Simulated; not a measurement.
# GaCO (doublet): SPW92, PBE, r2SCAN, PBE0, B3LYP over vertical spin and charge gaps and displaced geometries, cc-pVDZ, part 2 of 3

Gaussian basis; cc-pVDZ, all electrons in the functionals. The steps go on from the part before.

## (12) r2SCAN, charge 0, quartet

File in.yaml:

```yaml
crystal:
  periodic: [false, false, false]
  atoms:
    - {symbol: C, position_ang: [0.000000, 0.000000, 1.853700]}
    - {symbol: Ga, position_ang: [0.000000, 0.000000, -0.102300]}
    - {symbol: O, position_ang: [0.000000, 0.000000, -1.751400]}
basis:
  gaussian: {orbitals: cc-pVDZ}
magnetization: {spin_polarized: true, initial_magnetization: 3}
hamiltonian: {xc: {name: r2SCAN}}
output: {forces: true}
```

On the command line:

```sh
dft run in.yaml --threads 1 --pin off --events-out ev --progress --plain --max-ram 2393MiB
```

Output:

```text
Functional definition: r2SCAN
  name "r2SCAN"
  cite "Furness, Kaplan, Ning, Perdew & Sun, J. Phys. Chem. Lett. 11, 8208 (2020) doi:10.1021/acs.jpclett.0c02405"
  cite "Furness, Kaplan, Ning, Perdew & Sun, J. Phys. Chem. Lett. 11, 9248 (2020) doi:10.1021/acs.jpclett.0c03077"
  parent r2scan
  parameter k0 = 0.174
  parameter k1 = 0.065
  parameter a1 = 4.9479
  exchange = r2scan_x(k0 = k0, k1 = k1, a1 = a1)
  correlation = r2scan_c
693 factors; their error is unknown
mean field evaluation 1: about -55442.8804 eV, gradient 4.8e1 eV
mean field evaluation 2: about -55242.9958 eV, gradient 1.4e2 eV
mean field evaluation 4: about -55440.1332 eV, gradient 4.2e1 eV
mean field evaluation 8: about -55452.9583 eV, gradient 4.2e-2 eV
mean field evaluation 16: about -55451.6339 eV, gradient 4.6e-1 eV
mean field -55452.95835659 eV, -2037.8586322394 hartree, gradient 1.7e-5 eV, S^2 3.766531; 3 other end points of the search recorded, 0 dependent functions left out
the calculation of the forces begins
reference -55452.95836988 eV, -2037.8586327279 hartree; 24, 21 occupied and 31, 34 virtual orbitals, 693 factors
Total energy: -55452.95836988 eV, -2037.8586327279 hartree
Atom 0 at     0.000000     0.000000     1.853700 Å, force    -0.000000    -0.000000    -0.987512 eV/Å
Atom 1 at     0.000000     0.000000    -0.102300 Å, force     0.000000     0.000000     1.788298 eV/Å
Atom 2 at     0.000000     0.000000    -1.751400 Å, force    -0.000000    -0.000000    -0.800786 eV/Å
Dipole moment:    -0.000000    -0.000000     0.587064 e Å
```

Wall time 12 s (1 thread of Arm Neoverse V1, shared host).

From the report: ⟨S²⟩ of the determinant 3.767 (pure quartet: 3.75).

From charge 0, doublet: -4.5 kcal/mol.

## (13) r2SCAN, charge 1, singlet

in.yaml: that of step 12 with these lines changed.

```diff
@@ -8,4 +8,4 @@
   gaussian: {orbitals: cc-pVDZ}
-magnetization: {spin_polarized: true, initial_magnetization: 3}
+total_charge: 1
+magnetization: {spin_polarized: true, initial_magnetization: 0}
 hamiltonian: {xc: {name: r2SCAN}}
-output: {forces: true}
```

Launched as before.

Output, shortened:

```text
Functional definition: r2SCAN
  name "r2SCAN"
  cite "Furness, Kaplan, Ning, Perdew & Sun, J. Phys. Chem. Lett. 11, 8208 (2020) doi:10.1021/acs.jpclett.0c02405"
  cite "Furness, Kaplan, Ning, Perdew & Sun, J. Phys. Chem. Lett. 11, 9248 (2020) doi:10.1021/acs.jpclett.0c03077"
  parent r2scan
[...]
693 factors; their error is unknown
[...]
mean field -55442.76042928 eV, -2037.4838653234 hartree, gradient 6.0e-6 eV, S^2 1.398885; 20 other end points of the search recorded, 0 dependent functions left out
reference -55442.76044289 eV, -2037.4838658235 hartree; 22, 22 occupied and 33, 33 virtual orbitals, 693 factors
Total energy: -55442.76044289 eV, -2037.4838658235 hartree
```

Run time: 49 s. Hardware: 1 thread of Arm Neoverse V1, shared host.

From the report: ⟨S²⟩ of the determinant 1.399 (pure singlet: 0.00). The determinant of r2SCAN (⟨S²⟩ 1.40) is far from a pure spin state, so its energy mixes those of several spin states; that is harmless only where they are near-degenerate.

From charge 0, doublet: +230.7 kcal/mol.

## (14) r2SCAN, charge 1, triplet

in.yaml: that of step 13 with these lines changed.

```diff
@@ -9,3 +9,3 @@
 total_charge: 1
-magnetization: {spin_polarized: true, initial_magnetization: 0}
+magnetization: {spin_polarized: true, initial_magnetization: 2}
 hamiltonian: {xc: {name: r2SCAN}}
```

Same command.

Output, shortened:

```text
Functional definition: r2SCAN
  name "r2SCAN"
  cite "Furness, Kaplan, Ning, Perdew & Sun, J. Phys. Chem. Lett. 11, 8208 (2020) doi:10.1021/acs.jpclett.0c02405"
  cite "Furness, Kaplan, Ning, Perdew & Sun, J. Phys. Chem. Lett. 11, 9248 (2020) doi:10.1021/acs.jpclett.0c03077"
  parent r2scan
[...]
693 factors; their error is unknown
[...]
mean field -55442.84353683 eV, -2037.4869194695 hartree, gradient 2.0e-5 eV, S^2 2.800464; 7 other end points of the search recorded, 0 dependent functions left out
reference -55442.84355068 eV, -2037.4869199783 hartree; 23, 21 occupied and 32, 34 virtual orbitals, 693 factors
Total energy: -55442.84355068 eV, -2037.4869199783 hartree
```

Run time: 35 s. Hardware: 1 thread of Arm Neoverse V1, shared host.

From the report: ⟨S²⟩ of the determinant 2.800 (pure triplet: 2.00). The determinant of r2SCAN (⟨S²⟩ 2.80) is far from a pure spin state, so its energy mixes those of several spin states; that is harmless only where they are near-degenerate.

From charge 0, doublet: +228.8 kcal/mol.

## (15) r2SCAN, displaced geometry v2

File in.yaml:

```yaml
crystal:
  periodic: [false, false, false]
  atoms:
    - {symbol: C, position_ang: [0.084376, 0.005225, 1.848698]}
    - {symbol: Ga, position_ang: [-0.080498, 0.013599, -0.095709]}
    - {symbol: O, position_ang: [-0.003878, -0.018825, -1.752989]}
basis:
  gaussian: {orbitals: cc-pVDZ}
magnetization: {spin_polarized: true, initial_magnetization: 1}
hamiltonian: {xc: {name: r2SCAN}}
```

Same command.

Output, shortened:

```text
Functional definition: r2SCAN
  name "r2SCAN"
  cite "Furness, Kaplan, Ning, Perdew & Sun, J. Phys. Chem. Lett. 11, 8208 (2020) doi:10.1021/acs.jpclett.0c02405"
  cite "Furness, Kaplan, Ning, Perdew & Sun, J. Phys. Chem. Lett. 11, 9248 (2020) doi:10.1021/acs.jpclett.0c03077"
  parent r2scan
[...]
693 factors; their error is unknown
[...]
mean field -55452.76343732 eV, -2037.8514690886 hartree, gradient 8.2e-6 eV, S^2 1.340691; 8 other end points of the search recorded, 0 dependent functions left out
reference -55452.76345039 eV, -2037.8514695687 hartree; 23, 22 occupied and 32, 33 virtual orbitals, 693 factors
Total energy: -55452.76345039 eV, -2037.8514695687 hartree
```

Wall time 99 s (1 thread of Arm Neoverse V1, shared host).

From the report: ⟨S²⟩ of the determinant 1.341 (pure doublet: 0.75). The determinant of r2SCAN (⟨S²⟩ 1.34) is far from a pure spin state, so its energy mixes those of several spin states; that is harmless only where they are near-degenerate.

From charge 0, doublet: 0.0 kcal/mol.

## (16) PBE0, charge 0, doublet

File in.yaml:

```yaml
crystal:
  periodic: [false, false, false]
  atoms:
    - {symbol: C, position_ang: [0.000000, 0.000000, 1.853700]}
    - {symbol: Ga, position_ang: [0.000000, 0.000000, -0.102300]}
    - {symbol: O, position_ang: [0.000000, 0.000000, -1.751400]}
basis:
  gaussian: {orbitals: cc-pVDZ}
magnetization: {spin_polarized: true, initial_magnetization: 1}
hamiltonian: {xc: {name: PBE0}}
output: {forces: true, orbitals: {seedname: orbitals}}
```

The command is unchanged.

Output:

```text
Functional definition: PBE0
  name "PBE0"
  cite "Adamo & Barone, J. Chem. Phys. 110, 6158 (1999) doi:10.1063/1.478522"
  cite "Perdew, Burke & Ernzerhof, Phys. Rev. Lett. 77, 3865 (1996) doi:10.1103/PhysRevLett.77.3865"
  parent pbe
  parameter a = 0.25
  parameter kappa = 0.804
  parameter beta = 0.06672455060314922
  exchange = (1 - a)*pbe_x(kappa = kappa, mu = beta*pi^2/3) + a*exact_x
  correlation = pbe_c(beta = beta)
587 factors; integrals over basis functions are off by at most 4.9e-4 eV
mean field evaluation 1: about -55433.6851 eV, gradient 4.7e1 eV
mean field evaluation 2: about -55218.4855 eV, gradient 1.5e2 eV
mean field evaluation 4: about -55416.9510 eV, gradient 7.2e1 eV
mean field evaluation 8: about -55443.8827 eV, gradient 3.5e-1 eV
mean field evaluation 16: about -55443.9155 eV, gradient 5.5e-2 eV
mean field evaluation 32: about -55443.9627 eV, gradient 4.4e-1 eV
mean field evaluation 64: about -55443.9331 eV, gradient 2.0e0 eV
mean field -55444.03129535 eV, -2037.5305687897 hartree, gradient 2.3e-5 eV, S^2 1.268613; 7 other end points of the search recorded, 0 dependent functions left out
the calculation of the forces begins
reference -55444.03131926 eV, -2037.5305696687 hartree; 23, 22 occupied and 32, 33 virtual orbitals, 587 factors
WARN: the results are in doubt because the forces break the atoms' symmetry
Total energy: -55444.03131926 eV, -2037.5305696687 hartree
Atom 0 at     0.000000     0.000000     1.853700 Å, force    -0.000000    -0.007704     0.197807 eV/Å
Atom 1 at     0.000000     0.000000    -0.102300 Å, force     0.000000     0.016840     0.443225 eV/Å
Atom 2 at     0.000000     0.000000    -1.751400 Å, force    -0.000000    -0.009136    -0.641032 eV/Å
Dipole moment:    -0.000000    -0.001575     0.609429 e Å
In doubt: the forces break the atoms' symmetry
```

Wall time 11 s (1 thread of Arm Neoverse V1, shared host).

From the report: ⟨S²⟩ of the determinant 1.269 (pure doublet: 0.75). The determinant of PBE0 (⟨S²⟩ 1.27) is far from a pure spin state, so its energy mixes those of several spin states; that is harmless only where they are near-degenerate. Mind the lines of doubt at the end of the log.

Orbitals, density, ELF and potential are computed afterwards from the orbital file.

Frontier orbitals at PBE0/cc-pVDZ (alpha spin), with the share of their density that lies nearest to each atom:

```
orbital  energy (eV)                     lies on
   HOMO        -7.93            O3 62 %; C1 34 %
   LUMO        -4.85  C1 78 %; O3 12 %; Ga2 10 %
```

ELF in a plane through or near 3 of the atoms.

Ten even steps from ' ' (0.00) to '@' (0.94):
```
                                                        
                                                        
                      ........                          
              ......::------::::..                      
            ....::::--------::::..      ......          
          ..--==========--::::----::..::--====::..      
          ::++**##**++--::..::::====--==**####++--..    
        ..==##%%%%%%**::..::::::==**++++##@@@@%%++::    
        ::++%%@@####**..==**++::==%%==::++@@@@@@##--    
        ::++%%%%..::**..**++##--==%%==++::@@@@@@##==    
        ::++%%##::::**..**++##--==%%==**::@@@@@@##==    
        ::++%%@@####**..==##++::==%%==..++@@@@@@##--    
        ..--##%%%%%%**::..::::::==**++++##@@@@%%++::    
          ::++**##**++--::..::::====--==**####**--..    
          ..--==========--::::::::::..::==++==--..      
            ....::::------::::::..      ......          
              ......::----::::....        ..            
                      ........                          
                                                        
                                                        
```
The map spans 8.9 Å across and 5.2 Å up, centred on the molecule. Atoms in the plane (x, y in Å): C1 (1.9, 0.0), Ga2 (-0.1, 0.0), O3 (-1.8, 0.0).

log10 of the density (e/Å³) in the same plane.

Ten even steps from '0' (-4.0) to '9' (2.1):
```
0000000001111111111100000000
0000000111222222221111100000
0000011222233333222222211000
0000112333333333333333221100
0000123344444444333333322100
0001234444444544444444332200
0012345555555555555555433210
0012345666666666556665543310
0013446777667886666766543310
0023456788678997667876544321
0023456788678997667876544321
0013446777667886666666543311
0012345666666766556665543310
0012345555555555555555433210
0001234444444444444444332200
0000123334444444333333322100
0000112333333333333333221100
0000011222233333222222211000
0000000111222222221111100000
0000000001111111111100000000
```
The map spans 8.9 Å across and 5.2 Å up, centred on the molecule. Atoms in the plane (x, y in Å): C1 (1.9, 0.0), Ga2 (-0.1, 0.0), O3 (-1.8, 0.0).

On the surface of density 0.002 e/bohr³ the electrostatic potential runs from -1.92 V near O3 to 2.41 V near Ga2.

The spin density lies nearest to C1 83 %; O3 10 % (both signs); Ga2 7 % (both signs).

## (17) PBE0, charge 0, quartet

in.yaml: that of step 16 with these lines changed.

```diff
@@ -8,3 +8,3 @@
   gaussian: {orbitals: cc-pVDZ}
-magnetization: {spin_polarized: true, initial_magnetization: 1}
+magnetization: {spin_polarized: true, initial_magnetization: 3}
 hamiltonian: {xc: {name: PBE0}}
```

The command is unchanged.

Output:

```text
Functional definition: PBE0
  name "PBE0"
  cite "Adamo & Barone, J. Chem. Phys. 110, 6158 (1999) doi:10.1063/1.478522"
  cite "Perdew, Burke & Ernzerhof, Phys. Rev. Lett. 77, 3865 (1996) doi:10.1103/PhysRevLett.77.3865"
  parent pbe
  parameter a = 0.25
  parameter kappa = 0.804
  parameter beta = 0.06672455060314922
  exchange = (1 - a)*pbe_x(kappa = kappa, mu = beta*pi^2/3) + a*exact_x
  correlation = pbe_c(beta = beta)
587 factors; integrals over basis functions are off by at most 4.9e-4 eV
mean field evaluation 1: about -55435.4818 eV, gradient 4.4e1 eV
mean field evaluation 2: about -55262.4783 eV, gradient 1.4e2 eV
mean field evaluation 4: about -55442.7522 eV, gradient 1.4e1 eV
mean field evaluation 8: about -55444.1618 eV, gradient 1.7e-1 eV
mean field evaluation 16: about -55444.1976 eV, gradient 1.0e-3 eV
mean field -55444.19759631 eV, -2037.5366802376 hartree, gradient 3.0e-5 eV, S^2 3.766686; 1 other end points of the search recorded, 0 dependent functions left out
the calculation of the forces begins
reference -55444.19762119 eV, -2037.5366811517 hartree; 24, 21 occupied and 31, 34 virtual orbitals, 587 factors
Total energy: -55444.19762119 eV, -2037.5366811517 hartree
Atom 0 at     0.000000     0.000000     1.853700 Å, force    -0.000000     0.000000    -0.826567 eV/Å
Atom 1 at     0.000000     0.000000    -0.102300 Å, force     0.000000    -0.000000     1.582996 eV/Å
Atom 2 at     0.000000     0.000000    -1.751400 Å, force    -0.000000     0.000000    -0.756428 eV/Å
Dipole moment:    -0.000000    -0.000000     0.620376 e Å
```

It took 3.6 s on 1 thread of Arm Neoverse V1, shared host.

From the report: ⟨S²⟩ of the determinant 3.767 (pure quartet: 3.75).

From charge 0, doublet: -3.8 kcal/mol.

## (18) PBE0, charge 1, singlet

in.yaml: that of step 17 with these lines changed.

```diff
@@ -8,4 +8,5 @@
   gaussian: {orbitals: cc-pVDZ}
-magnetization: {spin_polarized: true, initial_magnetization: 3}
+total_charge: 1
+magnetization: {spin_polarized: true, initial_magnetization: 0}
 hamiltonian: {xc: {name: PBE0}}
-output: {forces: true, orbitals: {seedname: orbitals}}
+output: {orbitals: {seedname: orbitals}}
```

Launched as before.

Output, shortened:

```text
Functional definition: PBE0
  name "PBE0"
  cite "Adamo & Barone, J. Chem. Phys. 110, 6158 (1999) doi:10.1063/1.478522"
  cite "Perdew, Burke & Ernzerhof, Phys. Rev. Lett. 77, 3865 (1996) doi:10.1103/PhysRevLett.77.3865"
  parent pbe
[...]
587 factors; integrals over basis functions are off by at most 4.9e-4 eV
[...]
mean field -55434.18611097 eV, -2037.1687649371 hartree, gradient 9.5e-6 eV, S^2 1.359730; 15 other end points of the search recorded, 0 dependent functions left out
reference -55434.18613776 eV, -2037.1687659217 hartree; 22, 22 occupied and 33, 33 virtual orbitals, 587 factors
Total energy: -55434.18613776 eV, -2037.1687659217 hartree
```

It took 14 s on 1 thread of Arm Neoverse V1, shared host.

From the report: ⟨S²⟩ of the determinant 1.360 (pure singlet: 0.00). The determinant of PBE0 (⟨S²⟩ 1.36) is far from a pure spin state, so its energy mixes those of several spin states; that is harmless only where they are near-degenerate.

From charge 0, doublet: +227.0 kcal/mol.

## (19) PBE0, charge 1, triplet

in.yaml: that of step 18 with these lines changed.

```diff
@@ -9,3 +9,3 @@
 total_charge: 1
-magnetization: {spin_polarized: true, initial_magnetization: 0}
+magnetization: {spin_polarized: true, initial_magnetization: 2}
 hamiltonian: {xc: {name: PBE0}}
```

Launched as before.

Output, shortened:

```text
Functional definition: PBE0
  name "PBE0"
  cite "Adamo & Barone, J. Chem. Phys. 110, 6158 (1999) doi:10.1063/1.478522"
  cite "Perdew, Burke & Ernzerhof, Phys. Rev. Lett. 77, 3865 (1996) doi:10.1103/PhysRevLett.77.3865"
  parent pbe
[...]
587 factors; integrals over basis functions are off by at most 4.9e-4 eV
[...]
mean field -55434.14666912 eV, -2037.1673154758 hartree, gradient 3.2e-5 eV, S^2 2.896997; 8 other end points of the search recorded, 0 dependent functions left out
reference -55434.14669680 eV, -2037.1673164934 hartree; 23, 21 occupied and 32, 34 virtual orbitals, 587 factors
Total energy: -55434.14669680 eV, -2037.1673164934 hartree
```

Run time: 15 s. Hardware: 1 thread of Arm Neoverse V1, shared host.

From the report: ⟨S²⟩ of the determinant 2.897 (pure triplet: 2.00). The determinant of PBE0 (⟨S²⟩ 2.90) is far from a pure spin state, so its energy mixes those of several spin states; that is harmless only where they are near-degenerate.

From charge 0, doublet: +227.9 kcal/mol.

(Continued in part 3 of 3.)
